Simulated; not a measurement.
# Cl2H2O2Zr: a short trajectory

What does Cl2H2O2Zr do in its first 10 fs at constant energy, with the temperature set to 500 K?

Computed with an electronic-structure code, Gaussian basis. Level: revPBE/def2-SVP with D4 dispersion.

1 further run of the same task is left out (for a known fault of the program).

## Step 1: The relaxed structure

An earlier PBE0-D4 in a triple-zeta def2 set relaxation fixed the geometry. Zr takes the def2 core potential; no spin-orbit term is included.

SMILES `[OH][Zr]([OH])([Cl])[Cl]`, 7 atoms, charge 0, spin multiplicity 1.

Atoms are counted from 1 here; the program's logs count them from 0.

Bond lengths: O1–Zr2 1.894 Å, O1–H6 0.953 Å, Zr2–O3 1.894 Å, Zr2–Cl4 2.358 Å, Zr2–Cl5 2.358 Å, O3–H7 0.953 Å. Angles: Zr2–O1–H6 171.7°, O1–Zr2–O3 110.7°, O1–Zr2–Cl4 109.0°, O1–Zr2–Cl5 108.9°, O3–Zr2–Cl4 109.0°, O3–Zr2–Cl5 109.0°, Cl4–Zr2–Cl5 110.3°, Zr2–O3–H7 171.6°.

## Step 2: Dynamics

in.yaml reads:

```yaml
crystal:
  periodic: [false, false, false]
  atoms:
    - {symbol: O, position_ang: [-1.203236, 0.896937, 0.781682]}
    - {symbol: Zr, position_ang: [-0.103570, -0.107205, -0.388605]}
    - {symbol: O, position_ang: [1.532931, -0.557558, 0.451853]}
    - {symbol: Cl, position_ang: [-1.230006, -2.091163, -0.984127]}
    - {symbol: Cl, position_ang: [0.351346, 1.184227, -2.308194]}
    - {symbol: H, position_ang: [-1.654181, 1.389495, 1.461715]}
    - {symbol: H, position_ang: [2.306717, -0.714733, 0.985677]}
basis:
  gaussian: {orbitals: def2-SVP}
magnetization: {spin_polarized: true, initial_magnetization: 0}
hamiltonian: {xc: {name: revPBE}, dispersion: d4}
md: {timestep: 0.5 fs, n_steps: 20, ensemble: nve, temperature: 500, initial_velocities: maxwell_boltzmann, seed: 692}
```

The run is started by

```console
$ dft run in.yaml --threads 4 --pin off --events-out ev --progress --plain --max-ram 10444MiB
```

The log of the run:

```text
Functional definition: revPBE
  name "revPBE"
  cite "Zhang & Yang, Phys. Rev. Lett. 80, 890 (1998) doi:10.1103/PhysRevLett.80.890"
  cite "Perdew, Burke & Ernzerhof, Phys. Rev. Lett. 77, 3865 (1996) doi:10.1103/PhysRevLett.77.3865"
  parameter kappa = 1.245
  parameter beta = 0.06672455060314922
  exchange = pbe_x(kappa = kappa, mu = beta*pi^2/3)
  correlation = pbe_c(beta = beta)
1070 factors; their error is unknown
mean field evaluation 1: about -30432.6191 eV, gradient 5.8e1 eV
mean field evaluation 2: about -30269.4243 eV, gradient 1.9e2 eV
mean field evaluation 4: about -30443.0566 eV, gradient 1.7e1 eV
mean field evaluation 8: about -30444.6160 eV, gradient 2.1e-1 eV
mean field evaluation 16: about -30444.5774 eV, gradient 6.4e-5 eV
mean field -30444.57742086 eV, -1118.8175841410 hartree, gradient 6.4e-5 eV, S^2 0.000000; 0 other end points of the search recorded, 0 dependent functions left out
the calculation of the forces begins
reference -30444.57752593 eV, -1118.8175880022 hartree; 32, 32 occupied and 73, 73 virtual orbitals, 1070 factors
md step     0: t =     0.00 fs  T =   500.0 K  F+E_penalty+E_count = -30445.00437267 eV  E_kin = 0.323150 eV  conserved = -30444.68122267 eV  (29 SCF iters)
these checks for a lower state are left out or cut short: starts, cluster_reference, orbital_swaps, neighbouring_geometries, increment
1070 factors; their error is unknown
mean field -30444.58411975 eV, -1118.8178303207 hartree, gradient 7.3e-6 eV, S^2 0.000000; 0 other end points of the search recorded, 0 dependent functions left out
the calculation of the forces begins
reference -30444.58422486 eV, -1118.8178341834 hartree; 32, 32 occupied and 73, 73 virtual orbitals, 1070 factors
md step     1: t =     0.50 fs  T =   509.6 K  F+E_penalty+E_count = -30445.01066581 eV  E_kin = 0.329377 eV  conserved = -30444.68128867 eV  (31 SCF iters, 5 dispersion substeps)
these checks for a lower state are left out or cut short: starts, cluster_reference, orbital_swaps, neighbouring_geometries, increment
1070 factors; their error is unknown
mean field -30444.57598924 eV, -1118.8175315299 hartree, gradient 2.1e-5 eV, S^2 0.000000; 0 other end points of the search recorded, 0 dependent functions left out
the calculation of the forces begins
reference -30444.57609438 eV, -1118.8175353936 hartree; 32, 32 occupied and 73, 73 virtual orbitals, 1070 factors
md step     2: t =     1.00 fs  T =   496.9 K  F+E_penalty+E_count = -30445.00211675 eV  E_kin = 0.321178 eV  conserved = -30444.68093852 eV  (30 SCF iters, 5 dispersion substeps)
these checks for a lower state are left out or cut short: starts, cluster_reference, orbital_swaps, neighbouring_geometries, increment
1070 factors; their error is unknown
mean field evaluation 32: about -30444.5938 eV, gradient 8.6e-1 eV
mean field -30444.55790946 eV, -1118.8168671101 hartree, gradient 1.8e-5 eV, S^2 0.000000; 0 other end points of the search recorded, 0 dependent functions left out
the calculation of the forces begins
reference -30444.55801461 eV, -1118.8168709744 hartree; 32, 32 occupied and 73, 73 virtual orbitals, 1070 factors
md step     3: t =     1.50 fs  T =   469.2 K  F+E_penalty+E_count = -30444.98364071 eV  E_kin = 0.303226 eV  conserved = -30444.68041449 eV  (30 SCF iters, 5 dispersion substeps)
these checks for a lower state are left out or cut short: starts, cluster_reference, orbital_swaps, neighbouring_geometries, increment
1070 factors; their error is unknown
mean field -30444.53784312 eV, -1118.8161296856 hartree, gradient 1.8e-5 eV, S^2 0.000000; 0 other end points of the search recorded, 0 dependent functions left out
the calculation of the forces begins
reference -30444.53794828 eV, -1118.8161335502 hartree; 32, 32 occupied and 73, 73 virtual orbitals, 1070 factors
md step     4: t =     2.00 fs  T =   438.3 K  F+E_penalty+E_count = -30444.96321971 eV  E_kin = 0.283291 eV  conserved = -30444.67992834 eV  (29 SCF iters, 5 dispersion substeps)
these checks for a lower state are left out or cut short: starts, cluster_reference, orbital_swaps, neighbouring_geometries, increment
1070 factors; their error is unknown
mean field -30444.52342150 eV, -1118.8155997010 hartree, gradient 2.6e-5 eV, S^2 0.000000; 0 other end points of the search recorded, 0 dependent functions left out
the calculation of the forces begins
reference -30444.52352666 eV, -1118.8156035656 hartree; 32, 32 occupied and 73, 73 virtual orbitals, 1070 factors
md step     5: t =     2.50 fs  T =   416.0 K  F+E_penalty+E_count = -30444.94849326 eV  E_kin = 0.268873 eV  conserved = -30444.67962003 eV  (30 SCF iters, 5 dispersion substeps)
these checks for a lower state are left out or cut short: starts, cluster_reference, orbital_swaps, neighbouring_geometries, increment
1070 factors; their error is unknown
mean field -30444.51956223 eV, -1118.8154578753 hartree, gradient 6.9e-6 eV, S^2 0.000000; 0 other end points of the search recorded, 0 dependent functions left out
the calculation of the forces begins
reference -30444.51966739 eV, -1118.8154617399 hartree; 32, 32 occupied and 73, 73 virtual orbitals, 1070 factors
md step     6: t =     3.00 fs  T =   409.7 K  F+E_penalty+E_count = -30444.94438346 eV  E_kin = 0.264812 eV  conserved = -30444.67957115 eV  (32 SCF iters, 5 dispersion substeps)
these checks for a lower state are left out or cut short: starts, cluster_reference, orbital_swaps, neighbouring_geometries, increment
1070 factors; their error is unknown
mean field evaluation 64: about -30444.5271 eV, gradient 1.3e-4 eV
mean field -30444.52706970 eV, -1118.8157337697 hartree, gradient 6.9e-6 eV, S^2 0.000000; 0 other end points of the search recorded, 0 dependent functions left out
the calculation of the forces begins
reference -30444.52717486 eV, -1118.8157376344 hartree; 32, 32 occupied and 73, 73 virtual orbitals, 1070 factors
md step     7: t =     3.50 fs  T =   420.7 K  F+E_penalty+E_count = -30444.95170089 eV  E_kin = 0.271889 eV  conserved = -30444.67981178 eV  (31 SCF iters, 5 dispersion substeps)
these checks for a lower state are left out or cut short: starts, cluster_reference, orbital_swaps, neighbouring_geometries, increment
1070 factors; their error is unknown
mean field -30444.54217486 eV, -1118.8162888742 hartree, gradient 7.0e-6 eV, S^2 0.000000; 0 other end points of the search recorded, 0 dependent functions left out
the calculation of the forces begins
reference -30444.54228002 eV, -1118.8162927387 hartree; 32, 32 occupied and 73, 73 virtual orbitals, 1070 factors
md step     8: t =     4.00 fs  T =   443.1 K  F+E_penalty+E_count = -30444.96668437 eV  E_kin = 0.286382 eV  conserved = -30444.68030259 eV  (30 SCF iters, 5 dispersion substeps)
these checks for a lower state are left out or cut short: starts, cluster_reference, orbital_swaps, neighbouring_geometries, increment
1070 factors; their error is unknown
mean field -30444.55729384 eV, -1118.8168444866 hartree, gradient 7.2e-6 eV, S^2 0.000000; 0 other end points of the search recorded, 0 dependent functions left out
the calculation of the forces begins
reference -30444.55739900 eV, -1118.8168483509 hartree; 32, 32 occupied and 73, 73 virtual orbitals, 1070 factors
md step     9: t =     4.50 fs  T =   465.5 K  F+E_penalty+E_count = -30444.98175374 eV  E_kin = 0.300855 eV  conserved = -30444.68089825 eV  (31 SCF iters, 5 dispersion substeps)
these checks for a lower state are left out or cut short: starts, cluster_reference, orbital_swaps, neighbouring_geometries, increment
1070 factors; their error is unknown
mean field -30444.56349295 eV, -1118.8170722995 hartree, gradient 7.5e-6 eV, S^2 0.000000; 0 other end points of the search recorded, 0 dependent functions left out
the calculation of the forces begins
reference -30444.56359809 eV, -1118.8170761633 hartree; 32, 32 occupied and 73, 73 virtual orbitals, 1070 factors
md step    10: t =     5.00 fs  T =   474.5 K  F+E_penalty+E_count = -30444.98796666 eV  E_kin = 0.306638 eV  conserved = -30444.68132886 eV  (31 SCF iters, 5 dispersion substeps)
these checks for a lower state are left out or cut short: starts, cluster_reference, orbital_swaps, neighbouring_geometries, increment
1070 factors; their error is unknown
mean field -30444.55474839 eV, -1118.8167509428 hartree, gradient 7.6e-6 eV, S^2 0.000000; 0 other end points of the search recorded, 0 dependent functions left out
the calculation of the forces begins
reference -30444.55485351 eV, -1118.8167548059 hartree; 32, 32 occupied and 73, 73 virtual orbitals, 1070 factors
md step    11: t =     5.50 fs  T =   461.1 K  F+E_penalty+E_count = -30444.97927154 eV  E_kin = 0.297988 eV  conserved = -30444.68128368 eV  (31 SCF iters, 5 dispersion substeps)
these checks for a lower state are left out or cut short: starts, cluster_reference, orbital_swaps, neighbouring_geometries, increment
1070 factors; their error is unknown
mean field evaluation 96: about -30444.5715 eV, gradient 3.8e-3 eV
mean field -30444.53252739 eV, -1118.8159343361 hartree, gradient 2.0e-5 eV, S^2 0.000000; 0 other end points of the search recorded, 0 dependent functions left out
the calculation of the forces begins
reference -30444.53263248 eV, -1118.8159381981 hartree; 32, 32 occupied and 73, 73 virtual orbitals, 1070 factors
md step    12: t =     6.00 fs  T =   427.7 K  F+E_penalty+E_count = -30444.95708668 eV  E_kin = 0.276439 eV  conserved = -30444.68064756 eV  (32 SCF iters, 5 dispersion substeps)
these checks for a lower state are left out or cut short: starts, cluster_reference, orbital_swaps, neighbouring_geometries, increment
1070 factors; their error is unknown
mean field -30444.50707648 eV, -1118.8149990326 hartree, gradient 2.0e-5 eV, S^2 0.000000; 0 other end points of the search recorded, 0 dependent functions left out
the calculation of the forces begins
reference -30444.50718154 eV, -1118.8150028936 hartree; 32, 32 occupied and 73, 73 virtual orbitals, 1070 factors
md step    13: t =     6.50 fs  T =   389.7 K  F+E_penalty+E_count = -30444.93159568 eV  E_kin = 0.251839 eV  conserved = -30444.67975658 eV  (32 SCF iters, 5 dispersion substeps)
these checks for a lower state are left out or cut short: starts, cluster_reference, orbital_swaps, neighbouring_geometries, increment
1070 factors; their error is unknown
mean field -30444.49203963 eV, -1118.8144464386 hartree, gradient 2.1e-5 eV, S^2 0.000000; 0 other end points of the search recorded, 0 dependent functions left out
the calculation of the forces begins
reference -30444.49214467 eV, -1118.8144502986 hartree; 32, 32 occupied and 73, 73 virtual orbitals, 1070 factors
md step    14: t =     7.00 fs  T =   366.9 K  F+E_penalty+E_count = -30444.91638435 eV  E_kin = 0.237111 eV  conserved = -30444.67927309 eV  (31 SCF iters, 5 dispersion substeps)
these checks for a lower state are left out or cut short: starts, cluster_reference, orbital_swaps, neighbouring_geometries, increment
1070 factors; their error is unknown
mean field -30444.49467091 eV, -1118.8145431364 hartree, gradient 2.1e-5 eV, S^2 0.000000; 0 other end points of the search recorded, 0 dependent functions left out
the calculation of the forces begins
reference -30444.49477593 eV, -1118.8145469956 hartree; 32, 32 occupied and 73, 73 virtual orbitals, 1070 factors
md step    15: t =     7.50 fs  T =   369.9 K  F+E_penalty+E_count = -30444.91867742 eV  E_kin = 0.239094 eV  conserved = -30444.67958360 eV  (31 SCF iters, 5 dispersion substeps)
these checks for a lower state are left out or cut short: starts, cluster_reference, orbital_swaps, neighbouring_geometries, increment
1070 factors; their error is unknown
mean field evaluation 128: about -30444.5102 eV, gradient 2.1e-5 eV
mean field -30444.51024515 eV, -1118.8151154791 hartree, gradient 2.1e-5 eV, S^2 0.000000; 0 other end points of the search recorded, 0 dependent functions left out
the calculation of the forces begins
reference -30444.51035014 eV, -1118.8151193375 hartree; 32, 32 occupied and 73, 73 virtual orbitals, 1070 factors
md step    16: t =     8.00 fs  T =   392.0 K  F+E_penalty+E_count = -30444.93376210 eV  E_kin = 0.253367 eV  conserved = -30444.68039479 eV  (31 SCF iters, 5 dispersion substeps)
these checks for a lower state are left out or cut short: starts, cluster_reference, orbital_swaps, neighbouring_geometries, increment
1070 factors; their error is unknown
mean field -30444.52624444 eV, -1118.8157034422 hartree, gradient 2.1e-5 eV, S^2 0.000000; 0 other end points of the search recorded, 0 dependent functions left out
the calculation of the forces begins
reference -30444.52634941 eV, -1118.8157072995 hartree; 32, 32 occupied and 73, 73 virtual orbitals, 1070 factors
md step    17: t =     8.50 fs  T =   414.8 K  F+E_penalty+E_count = -30444.94916632 eV  E_kin = 0.268086 eV  conserved = -30444.68108011 eV  (32 SCF iters, 5 dispersion substeps)
these checks for a lower state are left out or cut short: starts, cluster_reference, orbital_swaps, neighbouring_geometries, increment
1070 factors; their error is unknown
mean field -30444.53159806 eV, -1118.8159001839 hartree, gradient 2.1e-5 eV, S^2 0.000000; 0 other end points of the search recorded, 0 dependent functions left out
the calculation of the forces begins
reference -30444.53170298 eV, -1118.8159040397 hartree; 32, 32 occupied and 73, 73 virtual orbitals, 1070 factors
1070 factors; their error is unknown
mean field evaluation 160: about -30444.5316 eV, gradient 1.7e-3 eV
mean field -30444.53159806 eV, -1118.8159001839 hartree, gradient 2.1e-5 eV, S^2 0.000000; 1 other end points of the search recorded, 0 dependent functions left out
the calculation of the forces begins
reference -30444.53170298 eV, -1118.8159040397 hartree; 32, 32 occupied and 73, 73 virtual orbitals, 1070 factors
md step    18: t =     9.00 fs  T =   421.8 K  F+E_penalty+E_count = -30444.95387737 eV  E_kin = 0.272609 eV  conserved = -30444.68126852 eV  (31 SCF iters, 5 dispersion substeps)
these checks for a lower state are left out or cut short: starts, cluster_reference, orbital_swaps, neighbouring_geometries, increment
1070 factors; their error is unknown
mean field -30444.52259485 eV, -1118.8155693221 hartree, gradient 8.5e-6 eV, S^2 0.000000; 0 other end points of the search recorded, 0 dependent functions left out
the calculation of the forces begins
reference -30444.52269972 eV, -1118.8155731760 hartree; 32, 32 occupied and 73, 73 virtual orbitals, 1070 factors
md step    19: t =     9.50 fs  T =   407.3 K  F+E_penalty+E_count = -30444.94423544 eV  E_kin = 0.263239 eV  conserved = -30444.68099627 eV  (32 SCF iters, 5 dispersion substeps)
these checks for a lower state are left out or cut short: starts, cluster_reference, orbital_swaps, neighbouring_geometries, increment
1070 factors; their error is unknown
mean field -30444.50280243 eV, -1118.8148419640 hartree, gradient 8.7e-6 eV, S^2 0.000000; 0 other end points of the search recorded, 0 dependent functions left out
the calculation of the forces begins
reference -30444.50290724 eV, -1118.8148458157 hartree; 32, 32 occupied and 73, 73 virtual orbitals, 1070 factors
1070 factors; their error is unknown
mean field evaluation 192: about -30444.5028 eV, gradient 1.2e-2 eV
mean field -30444.50280243 eV, -1118.8148419640 hartree, gradient 8.7e-6 eV, S^2 0.000000; 1 other end points of the search recorded, 0 dependent functions left out
the calculation of the forces begins
reference -30444.50290724 eV, -1118.8148458157 hartree; 32, 32 occupied and 73, 73 virtual orbitals, 1070 factors
md step    20: t =    10.00 fs  T =   376.5 K  F+E_penalty+E_count = -30444.92384362 eV  E_kin = 0.243348 eV  conserved = -30444.68049571 eV  (31 SCF iters, 5 dispersion substeps)
Total energy: -30444.92394843 eV, -1118.8303187942 hartree
Atom 0 at    -1.259182     0.888866     0.721221 Å, force    -1.089634     1.132718     1.715844 eV/Å
Atom 1 at    -0.104107    -0.106588    -0.378591 Å, force     1.635670    -0.255265    -0.246101 eV/Å
Atom 2 at     1.618564    -0.626273     0.427991 Å, force    -1.004070     0.344891    -0.318906 eV/Å
Atom 3 at    -1.223450    -2.068121    -0.968812 Å, force    -0.315087    -0.514394    -0.148754 eV/Å
Atom 4 at     0.340257     1.196233    -2.317341 Å, force     0.002431     0.009032    -0.015907 eV/Å
Atom 5 at    -1.752263     1.381925     1.435733 Å, force     0.654730    -0.693339    -1.061563 eV/Å
Atom 6 at     2.141611    -0.776863     1.226851 Å, force     0.115961    -0.023644     0.075388 eV/Å
Dipole moment:     0.011739     0.234678     0.918855 e Å
```


## Step 3: Frames and traces

Step by step, with energies from the first frame:

```tsv
time (fs)	T (K)	potential (meV)	conserved (meV)	O1–H6 (Å)
0.0	500	0.0	0.00	0.953
0.5	510	-6.3	-0.07	0.970
1.0	497	2.3	0.28	0.987
1.5	469	20.7	0.81	1.001
2.0	438	41.2	1.29	1.011
2.5	416	55.9	1.60	1.016
3.0	410	60.0	1.65	1.016
3.5	421	52.7	1.41	1.010
4.0	443	37.7	0.92	0.998
4.5	466	22.6	0.33	0.984
5.0	474	16.4	-0.11	0.967
5.5	461	25.1	-0.06	0.949
6.0	428	47.3	0.57	0.935
6.5	390	72.8	1.47	0.925
7.0	367	88.0	1.95	0.921
7.5	370	85.7	1.64	0.925
8.0	392	70.6	0.83	0.934
8.5	415	55.2	0.14	0.949
9.0	422	50.5	-0.05	0.966
9.5	407	60.1	0.23	0.983
10.0	377	80.5	0.73	0.998
```

Positions (Å) and forces (eV/Å) at 10.0 fs:

```xyz
7

O    -1.259    0.889    0.721   -1.090    1.133    1.716
Zr   -0.104   -0.107   -0.379    1.636   -0.255   -0.246
O     1.619   -0.626    0.428   -1.004    0.345   -0.319
Cl   -1.223   -2.068   -0.969   -0.315   -0.514   -0.149
Cl    0.340    1.196   -2.317    0.002    0.009   -0.016
H    -1.752    1.382    1.436    0.655   -0.693   -1.062
H     2.142   -0.777    1.227    0.116   -0.024    0.075
```

## Step 4: What came out

| quantity | value |
| --- | --- |
| length | 20 steps of 0.5 fs |
| temperature, first and last frame | 500, 377 K |
| temperature, second half | mean 409 K, from 367 to 474 K |
| swing of the potential | 94 meV |
| largest change of the conserved energy | 1.95 meV |
| range of O1–H6 | 0.921 to 1.016 Å |

In words: The temperature starts at 500 K and ranges from 367 to 510 K; in so small a system it swings widely. The conserved energy moves by 1.95 meV, 2.1 % of the potential's swing, so the step is short enough for this stretch. O1–H6 swings most, by 0.10 Å; no bond breaks. A run of 10 fs gives no averages.

Time and hardware: a run of the calculation behind this (7 atoms in its input) needed 45 s of wall time on 4 threads of Arm Neoverse V2. The host was shared with other jobs. The program was a development build.
